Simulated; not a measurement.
**ZrH₃ (doublet): PBE, BLYP, r2SCAN, B97M-V, PBE0, B3LYP, wB97M-V over vertical spin and charge gaps, def2-QZVPP**

How well do these functionals follow the top wave-function level for ZrH₃ (doublet) over vertical spin and charge gaps?

Computed with an electronic-structure code, Gaussian basis. Level: def2-QZVPP, all electrons in the functionals.

The runs, in order: PBE, BLYP, r2SCAN, B97M-V, PBE0, B3LYP, wB97M-V, at charge 0, doublet; charge 0, quartet; charge 1, singlet; charge 1, triplet.

2 further runs of the same task are left out: 2 set aside as unsound or not needed. Runs told in other sessions of the task aren't counted.

## 1. What is computed

The geometry is a PBE0/def2-TZVP stationary point (not a proven minimum). No spin-orbit coupling is included. Elements past krypton take def2 core potentials.

4 atoms, charge 0, spin multiplicity 2.

Atoms are counted from 1 here; the program's logs count them from 0.

Bond lengths: Zr1–H2 1.860 Å, Zr1–H3 1.860 Å, Zr1–H4 1.860 Å. Angles: H2–Zr1–H3 120.0°, H2–Zr1–H4 120.0°, H3–Zr1–H4 120.0°.

No dispersion term is added; B97M-V, wB97M-V hold VV10 nonlocal correlation. B3LYP takes the VWN-RPA correlation.

The geometry shown and the zero of energy belong to the point charge 0, doublet. The yardstick, UCCSD(T), and other wave-function levels (R restricted, U unrestricted, valence and pair active spaces) come from earlier runs.

## 2. PBE, charge 0, doublet

Input file in.yaml:

```yaml
crystal:
  periodic: [false, false, false]
  atoms:
    - {symbol: Zr, position_ang: [0.000000, 0.000000, 0.000000]}
    - {symbol: H, position_ang: [1.859864, 0.018007, 0.007700]}
    - {symbol: H, position_ang: [-0.945522, 1.601699, -0.004900]}
    - {symbol: H, position_ang: [-0.914341, -1.619706, -0.002800]}
basis:
  gaussian: {orbitals: "def2-QZVPP.json"}
magnetization: {spin_polarized: true, initial_magnetization: 1}
hamiltonian: {xc: {name: PBE}}
output: {orbitals: {seedname: orbitals}}
```

On the command line:

```bash
> dft run in.yaml --threads 2 --pin off --events-out ev --progress --plain --max-ram 24576MiB --backend cuda --devices 0, --max-vram 18GiB
```

Output:

```text
Functional definition: PBE
  name "PBE"
  cite "Perdew, Burke & Ernzerhof, Phys. Rev. Lett. 77, 3865 (1996) doi:10.1103/PhysRevLett.77.3865"
  parent pbe
  parameter kappa = 0.804
  parameter beta = 0.06672455060314922
  exchange = pbe_x(kappa = kappa, mu = beta*pi^2/3)
  correlation = pbe_c(beta = beta)
568 factors; their error is unknown
mean field evaluation 1: about -1324.0579 eV, gradient 1.5e1 eV
mean field evaluation 2: about -1325.3120 eV, gradient 1.1e1 eV
mean field evaluation 4: about -1326.1912 eV, gradient 1.9e0 eV
mean field evaluation 8: about -1326.2105 eV, gradient 1.5e-1 eV
mean field evaluation 16: about -1326.2106 eV, gradient 1.2e-5 eV
mean field evaluation 32: about -1325.6078 eV, gradient 4.8e0 eV
mean field evaluation 64: about -1326.2106 eV, gradient 2.3e-5 eV
mean field -1326.21061119 eV, -48.7373410236 hartree, gradient 2.2e-5 eV, S^2 0.751682; 7 other end points of the search recorded, 0 dependent functions left out
reference -1326.21066628 eV, -48.7373430479 hartree; 8, 7 occupied and 163, 164 virtual orbitals, 568 factors
Total energy: -1326.21066628 eV, -48.7373430479 hartree
```

It took 12 s on 1 × H100 (card shared with other runs) with 2 threads of AMD EPYC 7R13, shared host; peak host memory 0.8 GiB.

From the report: ⟨S²⟩ of the determinant 0.752 (pure doublet: 0.75).

## 3. PBE, charge 0, quartet

in.yaml, as its differences from that of step 2:

```diff
@@ -9,3 +9,3 @@
   gaussian: {orbitals: "def2-QZVPP.json"}
-magnetization: {spin_polarized: true, initial_magnetization: 1}
+magnetization: {spin_polarized: true, initial_magnetization: 3}
 hamiltonian: {xc: {name: PBE}}
```

Launched as before.

Output (excerpt; [...] marks lines left out):

```text
Functional definition: PBE
  name "PBE"
  cite "Perdew, Burke & Ernzerhof, Phys. Rev. Lett. 77, 3865 (1996) doi:10.1103/PhysRevLett.77.3865"
  parent pbe
[...]
568 factors; their error is unknown
[...]
mean field -1323.01012192 eV, -48.6197252122 hartree, gradient 1.7e-6 eV, S^2 3.753527; 14 other end points of the search recorded, 0 dependent functions left out
reference -1323.01018054 eV, -48.6197273664 hartree; 9, 6 occupied and 162, 165 virtual orbitals, 568 factors
Total energy: -1323.01018054 eV, -48.6197273664 hartree
```

Run time: 23 s. Hardware: 1 × H100 (card shared with other runs) with 2 threads of AMD EPYC 7R13, shared host; peak host memory 0.8 GiB.

From the report: ⟨S²⟩ of the determinant 3.754 (pure quartet: 3.75).

From charge 0, doublet: +3.200 eV.

## 4. PBE, charge 1, singlet

in.yaml, as its differences from that of step 3:

```diff
@@ -9,3 +9,3 @@
   gaussian: {orbitals: "def2-QZVPP.json"}
-magnetization: {spin_polarized: true, initial_magnetization: 3}
+total_charge: 1
 hamiltonian: {xc: {name: PBE}}
```

The command is unchanged.

Output:

```text
Functional definition: PBE
  name "PBE"
  cite "Perdew, Burke & Ernzerhof, Phys. Rev. Lett. 77, 3865 (1996) doi:10.1103/PhysRevLett.77.3865"
  parent pbe
  parameter kappa = 0.804
  parameter beta = 0.06672455060314922
  exchange = pbe_x(kappa = kappa, mu = beta*pi^2/3)
  correlation = pbe_c(beta = beta)
568 factors; their error is unknown
mean field evaluation 1: about -1317.1538 eV, gradient 2.1e1 eV
mean field evaluation 2: about -1318.2997 eV, gradient 8.4e0 eV
mean field evaluation 4: about -1318.5803 eV, gradient 1.1e-1 eV
mean field evaluation 8: about -1318.5747 eV, gradient 2.3e-1 eV
mean field -1318.57482488 eV, -48.4567310523 hartree, gradient 6.0e-5 eV, S^2 0.000000; 0 other end points of the search recorded, 0 dependent functions left out
reference -1318.57486727 eV, -48.4567326100 hartree; 7, 7 occupied and 164, 164 virtual orbitals, 568 factors
Total energy: -1318.57486727 eV, -48.4567326100 hartree
```

Wall time 7.5 s (1 × H100 (card shared with other runs) with 2 threads of AMD EPYC 7R13, shared host); peak host memory 0.76 GiB.

From charge 0, doublet: +7.636 eV.

## 5. PBE, charge 1, triplet

in.yaml, as its differences from that of step 4:

```diff
@@ -10,2 +10,3 @@
 total_charge: 1
+magnetization: {spin_polarized: true, initial_magnetization: 2}
 hamiltonian: {xc: {name: PBE}}
```

The command is unchanged.

Output (excerpt; [...] marks lines left out):

```text
Functional definition: PBE
  name "PBE"
  cite "Perdew, Burke & Ernzerhof, Phys. Rev. Lett. 77, 3865 (1996) doi:10.1103/PhysRevLett.77.3865"
  parent pbe
[...]
568 factors; their error is unknown
[...]
mean field -1316.23266813 eV, -48.3706583794 hartree, gradient 1.9e-6 eV, S^2 2.005852; 21 other end points of the search recorded, 0 dependent functions left out
reference -1316.23271495 eV, -48.3706600997 hartree; 8, 6 occupied and 163, 165 virtual orbitals, 568 factors
Total energy: -1316.23271495 eV, -48.3706600997 hartree
```

It took 27 s on 1 × H100 (card shared with other runs) with 2 threads of AMD EPYC 7R13, shared host; peak host memory 0.82 GiB.

From the report: ⟨S²⟩ of the determinant 2.006 (pure triplet: 2.00).

From charge 0, doublet: +9.978 eV.

## 6. BLYP, charge 0, doublet

in.yaml, as its differences from that of step 5:

```diff
@@ -9,5 +9,3 @@
   gaussian: {orbitals: "def2-QZVPP.json"}
-total_charge: 1
-magnetization: {spin_polarized: true, initial_magnetization: 2}
-hamiltonian: {xc: {name: PBE}}
-output: {orbitals: {seedname: orbitals}}
+magnetization: {spin_polarized: true, initial_magnetization: 1}
+hamiltonian: {xc: {name: BLYP}}
```

Same command.

Output:

```text
Functional definition: BLYP
  name "BLYP"
  cite "Becke, Phys. Rev. A 38, 3098 (1988) doi:10.1103/PhysRevA.38.3098"
  cite "Lee, Yang & Parr, Phys. Rev. B 37, 785 (1988) doi:10.1103/PhysRevB.37.785"
  parameter beta = 0.0042
  parameter a = 0.04918
  parameter b = 0.132
  parameter c = 0.2533
  parameter d = 0.349
  exchange = b88_x(beta = beta)
  correlation = lyp_c(a = a, b = b, c = c, d = d)
568 factors; their error is unknown
mean field evaluation 1: about -1322.8603 eV, gradient 1.6e1 eV
mean field evaluation 2: about -1324.3178 eV, gradient 1.1e1 eV
mean field evaluation 4: about -1325.3376 eV, gradient 2.1e0 eV
mean field evaluation 8: about -1325.3608 eV, gradient 1.4e-1 eV
mean field evaluation 16: about -1325.3608 eV, gradient 1.9e-5 eV
mean field evaluation 32: about -1324.8112 eV, gradient 2.7e-3 eV
mean field -1325.36084117 eV, -48.7061125510 hartree, gradient 1.8e-5 eV, S^2 0.751371; 7 other end points of the search recorded, 0 dependent functions left out
reference -1325.36116810 eV, -48.7061245654 hartree; 8, 7 occupied and 163, 164 virtual orbitals, 568 factors
Total energy: -1325.36116810 eV, -48.7061245654 hartree
```

Run time: 9.5 s. Hardware: 1 × H100 (card shared with other runs) with 2 threads of AMD EPYC 7R13, shared host; peak host memory 0.8 GiB.

From the report: ⟨S²⟩ of the determinant 0.751 (pure doublet: 0.75).

## 7. BLYP, charge 0, quartet

in.yaml, as its differences from that of step 6:

```diff
@@ -9,3 +9,3 @@
   gaussian: {orbitals: "def2-QZVPP.json"}
-magnetization: {spin_polarized: true, initial_magnetization: 1}
+magnetization: {spin_polarized: true, initial_magnetization: 3}
 hamiltonian: {xc: {name: BLYP}}
```

Launched as before.

Output (excerpt; [...] marks lines left out):

```text
Functional definition: BLYP
  name "BLYP"
  cite "Becke, Phys. Rev. A 38, 3098 (1988) doi:10.1103/PhysRevA.38.3098"
  cite "Lee, Yang & Parr, Phys. Rev. B 37, 785 (1988) doi:10.1103/PhysRevB.37.785"
[...]
568 factors; their error is unknown
[...]
mean field -1322.03558678 eV, -48.5839117061 hartree, gradient 1.3e-6 eV, S^2 3.754277; 10 other end points of the search recorded, 0 dependent functions left out
reference -1322.03591360 eV, -48.5839237168 hartree; 9, 6 occupied and 162, 165 virtual orbitals, 568 factors
Total energy: -1322.03591360 eV, -48.5839237168 hartree
```

Run time: 22 s. Hardware: 1 × H100 (card shared with other runs) with 2 threads of AMD EPYC 7R13, shared host; peak host memory 0.81 GiB.

From the report: ⟨S²⟩ of the determinant 3.754 (pure quartet: 3.75).

From charge 0, doublet: +3.325 eV.

## 8. BLYP, charge 1, singlet

in.yaml, as its differences from that of step 7:

```diff
@@ -9,3 +9,3 @@
   gaussian: {orbitals: "def2-QZVPP.json"}
-magnetization: {spin_polarized: true, initial_magnetization: 3}
+total_charge: 1
 hamiltonian: {xc: {name: BLYP}}
```

Same command.

Output:

```text
Functional definition: BLYP
  name "BLYP"
  cite "Becke, Phys. Rev. A 38, 3098 (1988) doi:10.1103/PhysRevA.38.3098"
  cite "Lee, Yang & Parr, Phys. Rev. B 37, 785 (1988) doi:10.1103/PhysRevB.37.785"
  parameter beta = 0.0042
  parameter a = 0.04918
  parameter b = 0.132
  parameter c = 0.2533
  parameter d = 0.349
  exchange = b88_x(beta = beta)
  correlation = lyp_c(a = a, b = b, c = c, d = d)
568 factors; their error is unknown
mean field evaluation 1: about -1316.0135 eV, gradient 2.2e1 eV
mean field evaluation 2: about -1317.1642 eV, gradient 1.2e1 eV
mean field evaluation 4: about -1317.7201 eV, gradient 1.0e-1 eV
mean field evaluation 8: about -1317.7147 eV, gradient 2.2e-1 eV
mean field evaluation 16: about -1317.7148 eV, gradient 2.1e-5 eV
mean field -1317.71477102 eV, -48.4251246559 hartree, gradient 2.1e-5 eV, S^2 0.000000; 0 other end points of the search recorded, 0 dependent functions left out
reference -1317.71508004 eV, -48.4251360121 hartree; 7, 7 occupied and 164, 164 virtual orbitals, 568 factors
Total energy: -1317.71508004 eV, -48.4251360121 hartree
```

It took 8 s on 1 × H100 (card shared with other runs) with 2 threads of AMD EPYC 7R13, shared host; peak host memory 0.77 GiB.

From charge 0, doublet: +7.646 eV.

## 9. BLYP, charge 1, triplet

in.yaml, as its differences from that of step 8:

```diff
@@ -10,2 +10,3 @@
 total_charge: 1
+magnetization: {spin_polarized: true, initial_magnetization: 2}
 hamiltonian: {xc: {name: BLYP}}
```

Launched as before.

Output (excerpt; [...] marks lines left out):

```text
Functional definition: BLYP
  name "BLYP"
  cite "Becke, Phys. Rev. A 38, 3098 (1988) doi:10.1103/PhysRevA.38.3098"
  cite "Lee, Yang & Parr, Phys. Rev. B 37, 785 (1988) doi:10.1103/PhysRevB.37.785"
[...]
568 factors; their error is unknown
[...]
mean field -1315.44852792 eV, -48.3418417581 hartree, gradient 2.3e-6 eV, S^2 2.007843; 18 other end points of the search recorded, 0 dependent functions left out
reference -1315.44883637 eV, -48.3418530934 hartree; 8, 6 occupied and 163, 165 virtual orbitals, 568 factors
Total energy: -1315.44883637 eV, -48.3418530934 hartree
```

Wall time 26 s (1 × H100 (card shared with other runs) with 2 threads of AMD EPYC 7R13, shared host); peak host memory 0.82 GiB.

From the report: ⟨S²⟩ of the determinant 2.008 (pure triplet: 2.00).

From charge 0, doublet: +9.912 eV.

## 10. r2SCAN, charge 0, doublet

in.yaml, as its differences from that of step 9:

```diff
@@ -9,4 +9,3 @@
   gaussian: {orbitals: "def2-QZVPP.json"}
-total_charge: 1
-magnetization: {spin_polarized: true, initial_magnetization: 2}
-hamiltonian: {xc: {name: BLYP}}
+magnetization: {spin_polarized: true, initial_magnetization: 1}
+hamiltonian: {xc: {name: r2SCAN}}
```

The command is unchanged.

Output (excerpt; [...] marks lines left out):

```text
Functional definition: r2SCAN
  name "r2SCAN"
  cite "Furness, Kaplan, Ning, Perdew & Sun, J. Phys. Chem. Lett. 11, 8208 (2020) doi:10.1021/acs.jpclett.0c02405"
  cite "Furness, Kaplan, Ning, Perdew & Sun, J. Phys. Chem. Lett. 11, 9248 (2020) doi:10.1021/acs.jpclett.0c03077"
  parent r2scan
[...]
568 factors; their error is unknown
[...]
mean field -1326.73198517 eV, -48.7565011636 hartree, gradient 5.0e-6 eV, S^2 0.753353; 8 other end points of the search recorded, 0 dependent functions left out
reference -1326.73200883 eV, -48.7565020332 hartree; 8, 7 occupied and 163, 164 virtual orbitals, 568 factors
Total energy: -1326.73200883 eV, -48.7565020332 hartree
```

Run time: 15 s. Hardware: 1 × H100 (card shared with other runs) with 2 threads of AMD EPYC 7R13, shared host; peak host memory 0.84 GiB.

From the report: ⟨S²⟩ of the determinant 0.753 (pure doublet: 0.75).

## 11. r2SCAN, charge 0, quartet

in.yaml, as its differences from that of step 10:

```diff
@@ -9,3 +9,3 @@
   gaussian: {orbitals: "def2-QZVPP.json"}
-magnetization: {spin_polarized: true, initial_magnetization: 1}
+magnetization: {spin_polarized: true, initial_magnetization: 3}
 hamiltonian: {xc: {name: r2SCAN}}
```

The command is unchanged.

Output (excerpt; [...] marks lines left out):

```text
Functional definition: r2SCAN
  name "r2SCAN"
  cite "Furness, Kaplan, Ning, Perdew & Sun, J. Phys. Chem. Lett. 11, 8208 (2020) doi:10.1021/acs.jpclett.0c02405"
  cite "Furness, Kaplan, Ning, Perdew & Sun, J. Phys. Chem. Lett. 11, 9248 (2020) doi:10.1021/acs.jpclett.0c03077"
  parent r2scan
[...]
568 factors; their error is unknown
[...]
mean field -1323.43042274 eV, -48.6351709824 hartree, gradient 3.6e-6 eV, S^2 3.758714; 17 other end points of the search recorded, 0 dependent functions left out
reference -1323.43044928 eV, -48.6351719577 hartree; 9, 6 occupied and 162, 165 virtual orbitals, 568 factors
Total energy: -1323.43044928 eV, -48.6351719577 hartree
```

It took 23 s on 1 × H100 (card shared with other runs) with 2 threads of AMD EPYC 7R13, shared host; peak host memory 0.86 GiB.

From the report: ⟨S²⟩ of the determinant 3.759 (pure quartet: 3.75).

From charge 0, doublet: +3.302 eV.

## 12. r2SCAN, charge 1, singlet

in.yaml, as its differences from that of step 11:

```diff
@@ -9,3 +9,3 @@
   gaussian: {orbitals: "def2-QZVPP.json"}
-magnetization: {spin_polarized: true, initial_magnetization: 3}
+total_charge: 1
 hamiltonian: {xc: {name: r2SCAN}}
```

Launched as before.

Output:

```text
Functional definition: r2SCAN
  name "r2SCAN"
  cite "Furness, Kaplan, Ning, Perdew & Sun, J. Phys. Chem. Lett. 11, 8208 (2020) doi:10.1021/acs.jpclett.0c02405"
  cite "Furness, Kaplan, Ning, Perdew & Sun, J. Phys. Chem. Lett. 11, 9248 (2020) doi:10.1021/acs.jpclett.0c03077"
  parent r2scan
  parameter k0 = 0.174
  parameter k1 = 0.065
  parameter a1 = 4.9479
  exchange = r2scan_x(k0 = k0, k1 = k1, a1 = a1)
  correlation = r2scan_c
568 factors; their error is unknown
mean field evaluation 1: about -1318.0197 eV, gradient 1.8e1 eV
mean field evaluation 2: about -1318.7722 eV, gradient 8.3e0 eV
mean field evaluation 4: about -1319.0219 eV, gradient 1.6e-1 eV
mean field evaluation 8: about -1319.0161 eV, gradient 2.4e-1 eV
mean field evaluation 16: about -1319.0162 eV, gradient 1.8e-5 eV
mean field -1319.01617094 eV, -48.4729502206 hartree, gradient 1.8e-5 eV, S^2 0.000000; 0 other end points of the search recorded, 0 dependent functions left out
reference -1319.01618381 eV, -48.4729506937 hartree; 7, 7 occupied and 164, 164 virtual orbitals, 568 factors
Total energy: -1319.01618381 eV, -48.4729506937 hartree
```

It took 7 s on 1 × H100 (card shared with other runs) with 2 threads of AMD EPYC 7R13, shared host; peak host memory 0.78 GiB.

From charge 0, doublet: +7.716 eV.

## 13. r2SCAN, charge 1, triplet

in.yaml, as its differences from that of step 12:

```diff
@@ -10,2 +10,3 @@
 total_charge: 1
+magnetization: {spin_polarized: true, initial_magnetization: 2}
 hamiltonian: {xc: {name: r2SCAN}}
```

The command is unchanged.

Output (excerpt; [...] marks lines left out):

```text
Functional definition: r2SCAN
  name "r2SCAN"
  cite "Furness, Kaplan, Ning, Perdew & Sun, J. Phys. Chem. Lett. 11, 8208 (2020) doi:10.1021/acs.jpclett.0c02405"
  cite "Furness, Kaplan, Ning, Perdew & Sun, J. Phys. Chem. Lett. 11, 9248 (2020) doi:10.1021/acs.jpclett.0c03077"
  parent r2scan
[...]
568 factors; their error is unknown
[...]
mean field -1316.64369881 eV, -48.3857634781 hartree, gradient 1.3e-6 eV, S^2 2.013073; 24 other end points of the search recorded, 0 dependent functions left out
reference -1316.64371610 eV, -48.3857641136 hartree; 8, 6 occupied and 163, 165 virtual orbitals, 568 factors
Total energy: -1316.64371610 eV, -48.3857641136 hartree
```

Wall time 45 s (1 × H100 (card shared with other runs) with 2 threads of AMD EPYC 7R13, shared host); peak host memory 0.86 GiB.

From the report: ⟨S²⟩ of the determinant 2.013 (pure triplet: 2.00).

From charge 0, doublet: +10.088 eV.

## 14. B97M-V, charge 0, doublet

in.yaml, as its differences from that of step 13:

```diff
@@ -9,4 +9,3 @@
   gaussian: {orbitals: "def2-QZVPP.json"}
-total_charge: 1
-magnetization: {spin_polarized: true, initial_magnetization: 2}
-hamiltonian: {xc: {name: r2SCAN}}
+magnetization: {spin_polarized: true, initial_magnetization: 1}
+hamiltonian: {xc: {name: B97M-V}}
```

The command is unchanged.

Output (excerpt; [...] marks lines left out):

```text
Functional definition: B97M-V
  name "B97M-V"
  cite "Mardirossian & Head-Gordon, J. Chem. Phys. 142, 074111 (2015) doi:10.1063/1.4907719"
  cite "Becke, J. Chem. Phys. 107, 8554 (1997) doi:10.1063/1.475007"
  cite "Vydrov & Van Voorhis, J. Chem. Phys. 133, 244103 (2010) doi:10.1063/1.3521275"
  # Of w^i u^j: cxij and so on, Table III.
[...]
  gx(w, u) = cx00 + cx01*u + cx02*u^2 + (cx10 + cx11*u)*w
  gss(w, u) = css00 + css02*u^2 + css10*w + (css32*w^3 + css42*w^4)*u^2
  gos(w, u) = cos00 + cos01*u + cos03*u^3 + cos10*w + cos32*w^3*u^2
[...]
      + integral(e_c_pw_mod_opposite_spin*gos(b97_w_opposite, b97_u_opposite)) + vv10(b, c)
568 factors; their error is unknown
[...]
mean field -1326.94427004 eV, -48.7643024890 hartree, gradient 3.7e-6 eV, S^2 0.754398; 7 other end points of the search recorded, 0 dependent functions left out
reference -1326.94435004 eV, -48.7643054288 hartree; 8, 7 occupied and 163, 164 virtual orbitals, 568 factors
Total energy: -1326.94435004 eV, -48.7643054288 hartree
```

Run time: 16 s. Hardware: 1 × H100 (card shared with other runs) with 2 threads of AMD EPYC 7R13, shared host; peak host memory 0.94 GiB.

From the report: ⟨S²⟩ of the determinant 0.754 (pure doublet: 0.75).

## 15. B97M-V, charge 0, quartet

in.yaml, as its differences from that of step 14:

```diff
@@ -9,3 +9,3 @@
   gaussian: {orbitals: "def2-QZVPP.json"}
-magnetization: {spin_polarized: true, initial_magnetization: 1}
+magnetization: {spin_polarized: true, initial_magnetization: 3}
 hamiltonian: {xc: {name: B97M-V}}
```

The command is unchanged.

Output (excerpt; [...] marks lines left out):

```text
Functional definition: B97M-V
  name "B97M-V"
  cite "Mardirossian & Head-Gordon, J. Chem. Phys. 142, 074111 (2015) doi:10.1063/1.4907719"
  cite "Becke, J. Chem. Phys. 107, 8554 (1997) doi:10.1063/1.475007"
  cite "Vydrov & Van Voorhis, J. Chem. Phys. 133, 244103 (2010) doi:10.1063/1.3521275"
  # Of w^i u^j: cxij and so on, Table III.
[...]
  gx(w, u) = cx00 + cx01*u + cx02*u^2 + (cx10 + cx11*u)*w
  gss(w, u) = css00 + css02*u^2 + css10*w + (css32*w^3 + css42*w^4)*u^2
  gos(w, u) = cos00 + cos01*u + cos03*u^3 + cos10*w + cos32*w^3*u^2
[...]
      + integral(e_c_pw_mod_opposite_spin*gos(b97_w_opposite, b97_u_opposite)) + vv10(b, c)
568 factors; their error is unknown
[...]
mean field -1323.28117697 eV, -48.6296863013 hartree, gradient 6.6e-6 eV, S^2 3.754592; 18 other end points of the search recorded, 0 dependent functions left out
reference -1323.28126327 eV, -48.6296894728 hartree; 9, 6 occupied and 162, 165 virtual orbitals, 568 factors
Total energy: -1323.28126327 eV, -48.6296894728 hartree
```

Wall time 33 s (1 × H100 (card shared with other runs) with 2 threads of AMD EPYC 7R13, shared host); peak host memory 0.96 GiB.

From the report: ⟨S²⟩ of the determinant 3.755 (pure quartet: 3.75).

From charge 0, doublet: +3.663 eV.

## 16. B97M-V, charge 1, singlet

in.yaml, as its differences from that of step 15:

```diff
@@ -9,3 +9,3 @@
   gaussian: {orbitals: "def2-QZVPP.json"}
-magnetization: {spin_polarized: true, initial_magnetization: 3}
+total_charge: 1
 hamiltonian: {xc: {name: B97M-V}}
```

Same command.

Output (excerpt; [...] marks lines left out):

```text
Functional definition: B97M-V
  name "B97M-V"
  cite "Mardirossian & Head-Gordon, J. Chem. Phys. 142, 074111 (2015) doi:10.1063/1.4907719"
  cite "Becke, J. Chem. Phys. 107, 8554 (1997) doi:10.1063/1.475007"
  cite "Vydrov & Van Voorhis, J. Chem. Phys. 133, 244103 (2010) doi:10.1063/1.3521275"
  # Of w^i u^j: cxij and so on, Table III.
[...]
  gx(w, u) = cx00 + cx01*u + cx02*u^2 + (cx10 + cx11*u)*w
  gss(w, u) = css00 + css02*u^2 + css10*w + (css32*w^3 + css42*w^4)*u^2
  gos(w, u) = cos00 + cos01*u + cos03*u^3 + cos10*w + cos32*w^3*u^2
[...]
      + integral(e_c_pw_mod_opposite_spin*gos(b97_w_opposite, b97_u_opposite)) + vv10(b, c)
568 factors; their error is unknown
[...]
mean field -1319.10931100 eV, -48.4763730550 hartree, gradient 4.0e-5 eV, S^2 0.000000; 0 other end points of the search recorded, 0 dependent functions left out
reference -1319.10937427 eV, -48.4763753799 hartree; 7, 7 occupied and 164, 164 virtual orbitals, 568 factors
Total energy: -1319.10937427 eV, -48.4763753799 hartree
```

Wall time 5.5 s (1 × H100 (card shared with other runs) with 2 threads of AMD EPYC 7R13, shared host); peak host memory 0.81 GiB.

From charge 0, doublet: +7.835 eV.

(Continued in part 2 of 2.)
